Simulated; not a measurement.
# InSb: the cost of one run

Program: an electronic-structure code. Level of theory: DFT PBE, scalar-relativistic, plane waves, PAW. These are calculated values, not measurements.

1 further run of the same task is left out (set aside as unsound or not needed).

## (1) The system as given

Symmetry: F-43m, No. 216, cubic system. Conventional cell: a = 6.635 Å, b = 6.635 Å, c = 6.635 Å, α = 90.00°, β = 90.00°, γ = 90.00°. In (site symmetry -43m) is surrounded by 4 Sb at 2.87 Å. Around Sb (site symmetry -43m) lie 4 In at 2.87 Å.

As a file:

```cif
data_structure
_symmetry_space_group_name_H-M 'F-43m'
_symmetry_Int_Tables_number 216
_cell_length_a 6.6348
_cell_length_b 6.6348
_cell_length_c 6.6348
_cell_angle_alpha 90.000
_cell_angle_beta 90.000
_cell_angle_gamma 90.000
_cell_volume 292.07
loop_
_atom_site_label
_atom_site_type_symbol
_atom_site_symmetry_multiplicity
_atom_site_Wyckoff_symbol
_atom_site_fract_x
_atom_site_fract_y
_atom_site_fract_z
_atom_site_occupancy
In1 In 4 a 0.00000 0.00000 0.00000 1
Sb1 Sb 4 c 0.25000 0.25000 0.25000 1
```

It is the result of an earlier relaxation at this level (volume 36.51 Å³/atom; gap on the mesh: none (metal)).

## (2) The reference cell

Reference values: F = -12082.5873 eV; pressure 0.00 GPa; largest force 0.000 eV/Å; gap on the mesh none (metal). It was computed beforehand with the settings of the runs below.

## (3) Breaking the symmetry

All atoms moved at random, sigma 0.4 Å a component, cell strained at random, sigma 0.01. Displacements in the unstrained cell, with the mean shift removed:

```
atom  ux (Å)  uy (Å)  uz (Å)
 In1   0.444  -0.225  -0.308
 Sb2  -0.444   0.225   0.308
```

Strain (xx, yy, zz, yz, xz, xy; engineering shear): (-0.0124, 0.0129, 0.0016, 0.0111, 0.0095, -0.0043).

## (4) The disturbed cell, one point

input.yaml

```yaml
crystal:
  lattice:
    - [0.0085351484, 3.3785993722, 3.3410146848]
    - [3.2921223261, 0.0111739419, 3.3383758914]
    - [3.2692232365, 3.353061489, 0.0340730315]
  atoms:
    - { symbol: In, position: [-0.1473128351, 0.0543433355, 0.0796147935] }
    - { symbol: Sb, position: [0.8973128351, 0.6956566645, 0.6703852065] }
basis:
  ecutwfc: 420
kpoints:
  mp_grid: { grid: [10, 10, 10] }
hamiltonian:
  xc: pbe
scf:
  occupations: { method: gaussian, width: 0.15 }
output:
  forces: true
  stress: true
  eigenvalues: true
```

Launch:

```sh
> dft run input.yaml --threads 2 --pin off --max-ram 5120MiB --backend cpu --events-out ev --progress --plain --runs-dir out
```

**Question.** How long does this run take on 2 threads of AMD EPYC 7R43 (Zen 3), shared host, and how much memory does it need?

About 36 s, with a peak of 0.95 GiB.
